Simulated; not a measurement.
# AlO2: one candidate of a structure search, part 2 of 2

The task: take a trial cell of AlO2 to zero force and stress.

DFT PBE, scalar-relativistic, plane waves, PAW. Earlier steps stand in the parts before.

## 5. Full relaxation

The end of the coarse run is made exact in the group found at a tolerance of 0.06 Å and reduced to its primitive cell.

File input.yaml:

```yaml
crystal:
  lattice:
    - [3.2064973195, 0.0, 0.0]
    - [0.0, 3.2064973195, 0.0]
    - [0.0, 0.0, 2.5787366492]
  atoms:
    - { symbol: Al, position: [0.0, 0.0, 0.0] }
    - { symbol: O, position: [0.5, 0.0, 0.5], spin: 0.22 }
    - { symbol: O, position: [0.0, 0.5, 0.5], spin: 0.22 }
basis:
  ecutwfc: 420
kpoints:
  mp_grid: { grid: [14, 14, 18] }
hamiltonian:
  xc: pbe
scf:
  occupations: { method: gaussian, width: 0.1 }
output:
  forces: true
  stress: true
  eigenvalues: true
  populations: true
magnetization:
  spin_polarized: true
relax:
  adjacent_minimum: "off"
  f_tol: 0.01
  max_steps: 80
  cell: { stress_tol: 0.05 }
```

Launch:

```
$ dft run input.yaml --threads 1 --pin off --max-ram 2560MiB --backend cpu --events-out ev --progress --plain --runs-dir out
```

The program printed, shortened:

```text
Warning: RAYON_NUM_THREADS=1 ignored (pool sized by the plan → 1); use --threads N
[...]
Pseudopotentials: kind: paw
Pseudopotential: Al, paw, valence charge 3, recommended cutoff 420 eV (normal), Al.paw
Pseudopotential: O, paw, valence charge 6, recommended cutoff 420 eV (normal), O.paw
Functional definition: PBE
[...]
Crystal: 3 atoms, lattice volume = 26.514 Å³
Basis set: ecut = 420 eV, 513 PW (Γ), exchange–correlation on 48×48×36 points (8 copies of the dense FFT grid, shifted against one another)
Bands: 12, of which v1, the nominal top of the filled ones, is band 8 counted from 1 (7 counted from 0)
Symmetry: 16 space group operations
Space group: P4/mmm (ITA 123), of the structure as read, at distance tolerance 3.0e-5 Å
Magnetic group: BNS 123.339 (UNI 999), of the structure as read, at distance tolerance 3.0e-5 Å
k-points: 360 of 3528
[...]
Starting moments: Σ|m| = 0.44 μB on 2 of 3 sites
[...]
WARN: the starting moments were not kept: the SCF closed with an absolute magnetisation of 1.9e-6 μB, where they sum to 0.44 μB in size (2 sites). That is at most 0.1 of that sum. Measured as dr2_m measures the in/out step, that magnetisation stands 1.0e-12 eV from none, at or under the [...]
       -0.000000      -0.016669       0.000000
        0.000000       0.000000      -0.022772
  P = ⅓ Tr σ = -0.0187 GPa (-0.187 kbar)
--- Band table (eV; the first three rows and the last of 720) ---
  k-point 0 ↑: bands = ["-12.4539", "-8.1796", "2.4369", "2.4369", "5.6391", "7.8220", "8.0750", "8.0750", "11.4417", "15.0121", "23.1965", "23.2170"]
[...]
--- Relaxed structure (4 steps of the walk, 4 accepted, 1 SCFs on fresh bases) ---
  F+E_penalty+E_count = -1671.92903106 eV   max|allowed force component| = 1.141e-29 eV/Å   (the final SCF, on the basis selected at the relaxed cell)
  cell:  # Å, volume = 26.4618 Å³
    - [3.2043260709796995, 6.067406324677374e-36, 0.0]
    - [6.067406324677374e-36, 3.2043260709796995, 0.0]
    - [0.0, 0.0, 2.577185111157864]
  atoms:
    - { symbol: Al, position: [1.3503013082836161e-37, -1.2219921341933179e-39, 0.0] }
    - { symbol: O, position: [0.49999999999999994, 6.109960670965537e-40, 0.5] }
    - { symbol: O, position: [-1.3991809936513502e-37, 0.49999999999999994, 0.5] }
--- Löwdin populations: 3 sites ---
  site symbol       q [e]    m [muB]
     0     Al      1.7060    -0.0000
     1      O      6.5903     0.0000
     2      O      6.5903     0.0000
  spilling = 0.007556 (of n_electrons = 15.000000)
```

It took 98 s on 1 thread of Arm Neoverse V1, shared host; peak memory 0.46 GiB.

Relaxation path:

```csv
step,E - E(step 1) (eV/cell),largest force component (eV/Å),pressure (GPa),volume (Å³)
1,0.0000,0.0000,-0.41,26.51
2,-0.0002,0.0000,-0.21,26.49
3,-0.0004,0.0000,0.02,26.46
4,-0.0003,0.0000,0.00,26.46
5,-0.0001,0.0000,-0.02,26.46
```

Step 1 is the start. Step 5 repeats the geometry before it on a plane-wave basis chosen anew for that cell, so its energy need not be comparable with the rows above.

|  | before | after | change |
| --- | --- | --- | --- |
| a (Å) | 3.206 | 3.204 | -0.1 % |
| b (Å) | 3.206 | 3.204 | -0.1 % |
| c (Å) | 2.579 | 2.577 | -0.1 % |
| volume (Å³/atom) | 8.84 | 8.82 | -0.2 % |
| shortest distance (Å) | 2.057 | 2.056 | -0.1 % |
| space group (0.01 Å) | P4/mmm | P4/mmm | same |

The run keeps the 16 symmetry operations of the start, so it could not have lowered the symmetry.

Site by site:

```tsv
atom	Löwdin electrons
Al1	1.71
O2	6.59
O3	6.59
```

## 6. The same system, input altered

File input.yaml:

```yaml
crystal:
  lattice:
    - [3.204326071, 0.0, 0.0]
    - [0.0, 3.204326071, 0.0]
    - [0.0, 0.0, 2.5771851112]
  atoms:
    - { symbol: Al, position: [0.0, 0.0, 0.0] }
    - { symbol: O, position: [0.5, 0.0, 0.5], spin: 0.22 }
    - { symbol: O, position: [0.0, 0.5, 0.5], spin: 0.22 }
basis:
  ecutwfc: 420
kpoints:
  mp_grid: { grid: [14, 14, 18] }
hamiltonian:
  xc: pbe
scf:
  occupations: { method: gaussian, width: 0.1 }
  max_iter: 60
output:
  forces: true
  eigenvalues: true
  stress: true
magnetization:
  spin_polarized: true
  initial_magnetization: 7
```

Launch:

```
$ dft run input.yaml --threads 1 --pin off --max-ram 2560MiB --backend cpu --events-out ev --progress --plain --runs-dir out
```

The program printed, shortened:

```text
Warning: RAYON_NUM_THREADS=1 ignored (pool sized by the plan → 1); use --threads N
[...]
[... 4 set-up lines as earlier in the session ...]
[...]
Crystal: 3 atoms, lattice volume = 26.462 Å³
Basis set: ecut = 420 eV, 513 PW (Γ), exchange–correlation on 48×48×36 points (8 copies of the dense FFT grid, shifted against one another)
Bands: 15, of which v1, the nominal top of the filled ones, is band 8 counted from 1 (7 counted from 0)
[... 2 set-up lines as earlier in the session ...]
Magnetic group: BNS 123.339 (UNI 999), of the structure as read, at distance tolerance 3.0e-5 Å
k-points: 360 of 3528
[...]
Starting moments: Σ|m| = 7 μB on 3 of 3 sites
[...]
WARN: the starting moments were not kept: the SCF closed with an absolute magnetisation of 6.7e-5 μB, where they sum to 7 μB in size (3 sites). That is at most 0.1 of that sum. Measured as dr2_m measures the in/out step, that magnetisation stands 3.6e-9 eV from none, at or under the [...]
SCF converged after 20 iterations
Magnetization: -0.0001 μB (7.5000 up, 7.5000 down)
Absolute magnetization: 0.0001 μB (∫|ρ↑−ρ↓|, with the PAW one-centre terms)
Spin contamination: 0.0000 ħ² per cell (⟨S²⟩ above its minimum at these occupations)
Per-site moments (μB) at R_I (Å): [(9.190677905937548e-7, 0.8481261988296587), (-3.040367374281766e-5, 0.8481261988296587), (-3.0403673742925518e-5, 0.8481261988296587)]
Free energy (F): -1671.929031 eV
[...]
E sigma→0 (E₀):  -1671.925326 eV
Entropy (-TS):   -0.007410 eV (-2.470 meV/atom)
Fermi energy:    8.258308 eV
[...]
--- Forces (eV/Å), atoms counted from 1 ---
  atom   1  Al    -0.00000000     0.00000000     0.00000000
  atom   2  O      0.00000000     0.00000000     0.00000000
  atom   3  O      0.00000000     0.00000000     0.00000000
[...]
--- Stress (GPa, compression-positive) ---
       -0.016658       0.000000       0.000000
        0.000000      -0.016658       0.000000
        0.000000       0.000000      -0.022761
  P = ⅓ Tr σ = -0.0187 GPa (-0.187 kbar)
--- Band table (eV; the first three rows and the last of 720) ---
  k-point 0 ↑: bands = ["-12.4538", "-8.1795", "2.4370", "2.4370", "5.6391", "7.8221", "8.0751", "8.0751", "11.4418", "15.0121", "23.1965", "23.2170", "23.2170", "24.0796", "24.2753"]
[...]
```

Run time: 35 s. Hardware: 1 thread of Arm Neoverse V1, shared host; peak memory 0.46 GiB.

## 7. A look at that input

This run ends as converged, with warnings (seeded moment not kept). Its log warns: «the starting moments were not kept: the SCF closed with an absolute magnetisation of 6.7e-5 μB, where they sum to 7 μB in size (3 sites) ...»

In the input, magnetization.initial_magnetization is 7. What could go wrong: unrealistic starting moment. The run ends with a total moment of 0.00 μB. No harm here: the energy lies within 1 meV an atom of the sound run's.

To undo it: delete magnetization.initial_magnetization (the default then holds).

```tsv
run	ending	energy change	pressure (GPa)	gap (eV)	force (eV/Å)	cycles	time
step 5	converged	0	0.0	0.00	0.00	-	98 s
altered	converged	0.0 meV/atom	0.0	0.00	0.00	20	35 s
```

With the changed spin start the energy stays within 0.5 meV/atom: no moment survives, so both runs end on the same non-magnetic state.

## 8. What came out

This closing draws on all 2 parts. Changes of volume or cell count from the first structure of part 1.

```
                                                              quantity                                                                      value
                                symmetry at the end (tolerance 0.05 Å)                                               space group P4/mmm (No. 123)
                                                     conventional cell  a = 3.204 Å, b = 3.204 Å, c = 2.577 Å, α = 90.00°, β = 90.00°, γ = 90.00°
                                                                volume                                                               8.82 Å³/atom
energy over the elements (uncorrected; H, N, O, F and Cl as molecules)                                                              -1.49 eV/atom
                                                       gap on the mesh                                                               none (metal)
```

The space group P4/mmm (No. 123) is kept, and the volume per atom shrinks by 17.7 % from the first guess. A negative formation energy is needed for stability but isn't enough; other structures and compounds were not set against it here. No finished test with a distortion of lower symmetry is shown, so the end may be a saddle point. An odd count of electrons in a cell without spin polarisation forces a partly filled band, so those cells are metals by count; spin or a larger cell could change that. Other magnetic orders were not searched.
